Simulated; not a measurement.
**Ti2C: scans of the energy surface**

The task, for Ti2C: compute the harmonic modes and trace the energy along mode 4.

Program: an electronic-structure code. Level of theory: DFT PBEsol, scalar-relativistic, plane waves, PAW. These are calculated values, not measurements.

6 further runs of the same task are left out: 2 that didn't finish, 4 set aside as unsound or not needed. Runs told in other sessions of the task aren't counted.

### 1 The starting structure

It takes space group R-3m (No. 166, trigonal). Conventional cell: a = 3.053 Å, b = 3.053 Å, c = 14.318 Å, α = 90.00°, β = 90.00°, γ = 120.00°. Ti (site symmetry 3m) has 3 C at 2.10 Å in its first shell of neighbours. C (site symmetry -3m) has 6 Ti at 2.10 Å in its first shell of neighbours.

As a file:

```
CELL_PARAMETERS angstrom
1.52640 -2.64381 0.00000
3.05281 0.00000 0.00000
1.52640 -0.88127 9.54549
ATOMIC_POSITIONS crystal
Ti 0.87709 0.87709 0.36873
Ti 0.37709 0.37709 0.86873
Ti 0.62291 0.62291 0.13127
Ti 0.12291 0.12291 0.63127
C 0.75000 0.75000 0.75000
C 0.25000 0.25000 0.25000
```

It goes back to an entry of the Materials Project, which need not be the stable form.

It is built from the cell relaxed beforehand with the same method (12.84 Å³/atom).

### 2 The undisturbed cell

File input.yaml:

```yaml
crystal:
  lattice:
    - [1.5264035952, -2.6438085797, 0.0]
    - [3.0528071904, 0.0, 0.0]
    - [1.5264035952, -0.8812695266, 9.5454858771]
  atoms:
    - { symbol: Ti, position: [0.8770909947, 0.8770909947, 0.368727016] }
    - { symbol: Ti, position: [0.3770909947, 0.3770909947, 0.868727016] }
    - { symbol: Ti, position: [0.6229090053, 0.6229090053, 0.131272984] }
    - { symbol: Ti, position: [0.1229090053, 0.1229090053, 0.631272984] }
    - { symbol: C, position: [0.75, 0.75, 0.75] }
    - { symbol: C, position: [0.25, 0.25, 0.25] }
basis:
  ecutwfc: 420
kpoints:
  mp_grid: { grid: [18, 18, 18] }
hamiltonian:
  xc: pbesol
scf:
  occupations: { method: gaussian, width: 0.15 }
output:
  forces: true
  stress: true
  eigenvalues: true
```

The run is started by

```bash
dft run input.yaml --threads 2 --pin off --max-ram 5120MiB --backend cpu --events-out ev --progress --plain --runs-dir out
```

Output, cut to the lines that bear on the results:

```text
Warning: RAYON_NUM_THREADS=2 ignored (pool sized by the plan → 2); use --threads N
[...]
Pseudopotentials: kind: paw
Pseudopotential: Ti, paw, valence charge 12, recommended cutoff 420 eV (normal), Ti.paw
Pseudopotential: C, paw, valence charge 4, recommended cutoff 420 eV (normal), C.paw
Functional definition: PBEsol
[...]
Crystal: 6 atoms, lattice volume = 77.042 Å³
Basis set: ecut = 420 eV, 1483 PW (Γ), exchange–correlation on 48×48×144 points (8 copies of the dense FFT grid, shifted against one another)
Bands: 34, of which v1, the nominal top of the filled ones, is band 28 counted from 1 (27 counted from 0)
Symmetry: 24 space group operations
Space group: R-3m (ITA 166), of the structure as read, at distance tolerance 4.3e-5 Å
k-points: 580 of 5832
[...]
SCF iter   1: F=—  HF=-10393.248583 eV  |F-HF|=—  |Δ(HF+E_count)|=         —  Δρ=8.89e-3  dr2=4.99e-2  ethr=1.77e-3  ⟨swp⟩=4.5  Hψ=76390  notcnv=0
[...]
SCF iter   7: F=-10393.229966 eV  HF=-10393.229966 eV  |F-HF|=3.37e-8  |Δ(HF+E_count)|=   1.14e-7  Δρ=8.13e-6  dr2=5.81e-8  ethr=1.79e-10  ⟨swp⟩=6.0  Hψ=77513  notcnv=0
[...]
SCF converged after 7 iterations
Free energy (F): -10393.229966 eV
[...]
E sigma→0 (E₀):  -10393.209560 eV
Entropy (-TS):   -0.040813 eV (-6.802 meV/atom)
Fermi energy:    13.588701 eV
[...]
--- Forces (eV/Å), atoms counted from 1 ---
  atom   1  Ti    -0.00000000    -0.00000000     0.00091012
  atom   2  Ti    -0.00000000    -0.00000000     0.00091012
  atom   3  Ti    -0.00000000     0.00000000    -0.00091012
  atom   4  Ti    -0.00000000     0.00000000    -0.00091012
  atom   5  C      0.00000000     0.00000000     0.00000000
  atom   6  C      0.00000000     0.00000000     0.00000000
[...]
--- Stress (GPa, compression-positive) ---
        0.021099       0.000000      -0.000000
       -0.000000       0.021099      -0.000000
       -0.000000      -0.000000       0.035426
  P = ⅓ Tr σ = 0.0259 GPa (0.259 kbar)
--- Band table (eV; the first three rows and the last of 580) ---
[...]
```

It took 32 s on 2 threads of Intel Xeon at 2.70GHz, shared host; peak memory 1.2 GiB.

The cell is repeated 2 times, 6 atoms in all. The reference gives a free energy of -10393.2300 eV, pressure 0.03 GPa, largest force 0.001 eV/Å and gap on the mesh none (metal).

### 3 Harmonic modes of this cell

input.yaml: that of step 2 with these lines changed.

```diff
@@ -21,4 +21,8 @@
 output:
-  forces: true
-  stress: true
   eigenvalues: true
+phonons:
+  method: fd
+  supercell: [1, 1, 1]
+  amplitude: 0.02
+  eigenvectors: true
+  dielectric: false
```

The run is started by

```bash
dft run input.yaml --threads 2 --pin off --max-ram 5120MiB --backend cpu --events-out ev --progress --plain --runs-dir out
```

Output, cut to the lines that bear on the results:

```text
Warning: RAYON_NUM_THREADS=2 ignored (pool sized by the plan → 2); use --threads N
[...]
[... 4 set-up lines as earlier in the session ...]
[...]
Crystal: 6 atoms, lattice volume = 77.042 Å³
Basis set: ecut = 420 eV, 1483 PW (Γ), exchange–correlation on 48×48×144 points (8 copies of the dense FFT grid, shifted against one another)
Bands: 34, of which v1, the nominal top of the filled ones, is band 28 counted from 1 (27 counted from 0)
[... 1 set-up line as earlier in the session ...]
k-points: 580 of 5832
[...]
SCF iter   1: F=—  HF=-10393.248583 eV  |F-HF|=—  |Δ(HF+E_count)|=         —  Δρ=8.89e-3  dr2=4.99e-2  ethr=1.77e-3  ⟨swp⟩=4.5  Hψ=76390  notcnv=0
[...]
Symmetry: 2 space group operations
[...]
  atom   4  Ti    -0.00000000     0.00000000    -0.00106021
  atom   5  C     -0.00000000     0.00000000     0.00000000
  atom   6  C     -0.00000000     0.00000000     0.00000000
[...]
--- Band table (eV; the first three rows and the last of 580) ---
[...]
--- Phonons: 3 displaced members + reference (amplitude 0.02 Å, Σ member SCF iterations 24) ---
  symmetry images taken by strict's conditions (phonons.symmetry_images: auto; settled by no image being taken that strict refuses)
  ASR residual: 1.001e-3 → 0.000e0 eV/Å²; symmetrization residual: 6.175e-4 eV/Å²
  largest component of a force at the reference: 1.1e-3 eV/Å
  ASR residual per site (eV/Å²): 3.78e-4 3.78e-4 3.78e-4 3.78e-4 1.00e-3 1.00e-3
  Γ frequencies (cm⁻¹): 0.00 0.00 0.00 86.64 86.64 164.40 255.59 255.59 273.65 273.65 333.76 346.42 564.41 565.38 652.53 652.53 655.05 655.05
  density of states and harmonic sums: on the 23×23×7 q-mesh, interpolated from the force constants of a 1×1×1 supercell (no non-analytic term)
  largest difference from the sums on the solved wave vectors: F 2.24e-1 eV, S 4.82e-4 and C_V 2.58e-4 eV/K
[...]
```

Wall time 7.5 min (2 threads of Intel Xeon at 2.70GHz, shared host); peak memory 3.4 GiB.

The modes, lowest first (cm⁻¹, without the LO–TO term): 1: 0, 2: 0, 3: 0, 4: 87, 5: 87, 6: 164, 7: 256, 8: 256, 9: 274, 10: 274, 11: 334, 12: 346, 13: 564, 14: 565, 15: 653, 16: 653, 17: 655, 18: 655. The cell doubles the primitive one, so its zone centre also holds the primitive cell's point q = (1/2, 1/2, 1/2). Three modes near zero are the rigid translations.

### 4 The scan: a frozen normal mode

Mode 4 of the phonon run on this cell, counted from the lowest, is frozen in: each atom moves by x times its row below, so x is the largest displacement.

```
atom      ux     uy     uz
 Ti1   1.000  0.000  0.000
 Ti2  -1.000  0.000  0.000
 Ti3   1.000  0.000  0.000
 Ti4  -1.000  0.000  0.000
  C5  -0.992  0.000  0.000
  C6   0.992  0.000  0.000
```

### 5 At x = -0.300 Å

File input.yaml:

```yaml
crystal:
  lattice:
    - [1.5264035952, -2.6438085797, 0.0]
    - [3.0528071904, 0.0, 0.0]
    - [1.5264035952, -0.8812695266, 9.5454858771]
  atoms:
    - { symbol: Ti, position: [0.8770909947, 0.7788207859, 0.368727016] }
    - { symbol: Ti, position: [0.3770909947, 0.4753612035, 0.868727016] }
    - { symbol: Ti, position: [0.6229090053, 0.5246387965, 0.131272984] }
    - { symbol: Ti, position: [0.1229090053, 0.2211792141, 0.631272984] }
    - { symbol: C, position: [0.75, 0.8474550801, 0.75] }
    - { symbol: C, position: [0.25, 0.1525449199, 0.25] }
basis:
  ecutwfc: 420
kpoints:
  mp_grid: { grid: [18, 18, 18] }
hamiltonian:
  xc: pbesol
scf:
  occupations: { method: gaussian, width: 0.15 }
output:
  forces: true
  stress: true
  eigenvalues: true
```

The run is started by

```bash
dft run input.yaml --threads 2 --pin off --max-ram 5120MiB --backend cpu --events-out ev --progress --plain --runs-dir out
```

Output, cut to the lines that bear on the results:

```text
Warning: RAYON_NUM_THREADS=2 ignored (pool sized by the plan → 2); use --threads N
[...]
[... 4 set-up lines as earlier in the session ...]
[...]
Crystal: 6 atoms, lattice volume = 77.042 Å³
Basis set: ecut = 420 eV, 1483 PW (Γ), exchange–correlation on 48×48×144 points (8 copies of the dense FFT grid, shifted against one another)
Bands: 34, of which v1, the nominal top of the filled ones, is band 28 counted from 1 (27 counted from 0)
Symmetry: 4 space group operations
Space group: C2/c (ITA 15), of the structure as read, at distance tolerance 4.3e-5 Å
k-points: 1550 of 5832
[...]
SCF iter   1: F=—  HF=-10393.024399 eV  |F-HF|=—  |Δ(HF+E_count)|=         —  Δρ=7.65e-3  dr2=3.14e-2  ethr=1.77e-3  ⟨swp⟩=4.3  Hψ=204707  notcnv=0
[...]
SCF converged after 7 iterations
Free energy (F): -10393.012344 eV
[...]
E sigma→0 (E₀):  -10392.985018 eV
Entropy (-TS):   -0.054652 eV (-9.109 meV/atom)
Fermi energy:    13.441029 eV
[...]
--- Forces (eV/Å), atoms counted from 1 ---
  atom   1  Ti     0.29655075     0.15610833    -0.20198566
  atom   2  Ti    -0.29655075     0.15610833    -0.20198566
  atom   3  Ti     0.29655075    -0.15610833     0.20198566
  atom   4  Ti    -0.29655075    -0.15610833     0.20198566
  atom   5  C     -0.00951045     0.00000000    -0.00000000
  atom   6  C      0.00951045    -0.00000000     0.00000000
[...]
--- Stress (GPa, compression-positive) ---
        0.006064       0.000000      -0.000000
        0.000000      -1.028222      -0.735933
       -0.000000      -0.735934       3.019920
  P = ⅓ Tr σ = 0.6659 GPa (6.659 kbar)
--- Band table (eV; the first three rows and the last of 1550) ---
[...]
```

Run time: 1.8 min. Hardware: 2 threads of Intel Xeon at 2.70GHz, shared host; peak memory 2.6 GiB.

### 6 At x = 0.225 Å

File input.yaml:

```yaml
crystal:
  lattice:
    - [1.5264035952, -2.6438085797, 0.0]
    - [3.0528071904, 0.0, 0.0]
    - [1.5264035952, -0.8812695266, 9.5454858771]
  atoms:
    - { symbol: Ti, position: [0.8770909947, 0.9507936513, 0.368727016] }
    - { symbol: Ti, position: [0.3770909947, 0.3033883381, 0.868727016] }
    - { symbol: Ti, position: [0.6229090053, 0.6966116619, 0.131272984] }
    - { symbol: Ti, position: [0.1229090053, 0.0492063487, 0.631272984] }
    - { symbol: C, position: [0.75, 0.6769086899, 0.75] }
    - { symbol: C, position: [0.25, 0.3230913101, 0.25] }
basis:
  ecutwfc: 420
kpoints:
  mp_grid: { grid: [18, 18, 18] }
hamiltonian:
  xc: pbesol
scf:
  occupations: { method: gaussian, width: 0.15 }
output:
  forces: true
  stress: true
  eigenvalues: true
```

The run is started by

```bash
dft run input.yaml --threads 2 --pin off --max-ram 5120MiB --backend cpu --events-out ev --progress --plain --runs-dir out
```

Output, cut to the lines that bear on the results:

```text
[...]
SCF converged after 7 iterations
Free energy (F): -10393.097304 eV
[...]
E sigma→0 (E₀):  -10393.070115 eV
Entropy (-TS):   -0.054378 eV (-9.063 meV/atom)
Fermi energy:    13.489532 eV
[...]
--- Forces (eV/Å), atoms counted from 1 ---
  atom   1  Ti    -0.24794425     0.09048931    -0.12216980
  atom   2  Ti     0.24794425     0.09048931    -0.12216980
  atom   3  Ti    -0.24794425    -0.09048931     0.12216980
  atom   4  Ti     0.24794425    -0.09048931     0.12216980
  atom   5  C      0.02733032    -0.00000000     0.00000000
  atom   6  C     -0.02733032     0.00000000    -0.00000000
[...]
--- Stress (GPa, compression-positive) ---
        0.146100       0.000000      -0.000000
        0.000000      -0.591626      -0.413282
       -0.000000      -0.413282       1.837962
  P = ⅓ Tr σ = 0.4641 GPa (4.641 kbar)
--- Band table (eV; the first three rows and the last of 1550) ---
[...]
```

It took 85 s on 2 threads of Intel Xeon at 2.70GHz, shared host; peak memory 2.6 GiB.

### 7 At x = -0.150 Å

File input.yaml:

```yaml
crystal:
  lattice:
    - [1.5264035952, -2.6438085797, 0.0]
    - [3.0528071904, 0.0, 0.0]
    - [1.5264035952, -0.8812695266, 9.5454858771]
  atoms:
    - { symbol: Ti, position: [0.8770909947, 0.8279558903, 0.368727016] }
    - { symbol: Ti, position: [0.3770909947, 0.4262260991, 0.868727016] }
    - { symbol: Ti, position: [0.6229090053, 0.5737739009, 0.131272984] }
    - { symbol: Ti, position: [0.1229090053, 0.1720441097, 0.631272984] }
    - { symbol: C, position: [0.75, 0.7987275401, 0.75] }
    - { symbol: C, position: [0.25, 0.2012724599, 0.25] }
basis:
  ecutwfc: 420
kpoints:
  mp_grid: { grid: [18, 18, 18] }
hamiltonian:
  xc: pbesol
scf:
  occupations: { method: gaussian, width: 0.15 }
output:
  forces: true
  stress: true
  eigenvalues: true
```

The run is started by

```bash
dft run input.yaml --threads 2 --pin off --max-ram 5120MiB --backend cpu --events-out ev --progress --plain --runs-dir out
```

Output, cut to the lines that bear on the results:

```text
[...]
SCF converged after 7 iterations
Free energy (F): -10393.166917 eV
[...]
E sigma→0 (E₀):  -10393.142358 eV
Entropy (-TS):   -0.049118 eV (-8.186 meV/atom)
Fermi energy:    13.541274 eV
[...]
--- Forces (eV/Å), atoms counted from 1 ---
  atom   1  Ti     0.18168505     0.04112287    -0.05726618
  atom   2  Ti    -0.18168505     0.04112287    -0.05726618
  atom   3  Ti     0.18168505    -0.04112287     0.05726618
  atom   4  Ti    -0.18168505    -0.04112287     0.05726618
  atom   5  C     -0.03341766     0.00000000    -0.00000000
  atom   6  C      0.03341766    -0.00000000     0.00000000
[...]
--- Stress (GPa, compression-positive) ---
        0.100262       0.000000      -0.000000
        0.000000      -0.235739      -0.201603
       -0.000000      -0.201603       0.857568
  P = ⅓ Tr σ = 0.2407 GPa (2.407 kbar)
--- Band table (eV; the first three rows and the last of 1550) ---
[...]
```

Wall time 84 s (2 threads of Intel Xeon at 2.70GHz, shared host); peak memory 2.6 GiB.

[end of part 1 of 2]
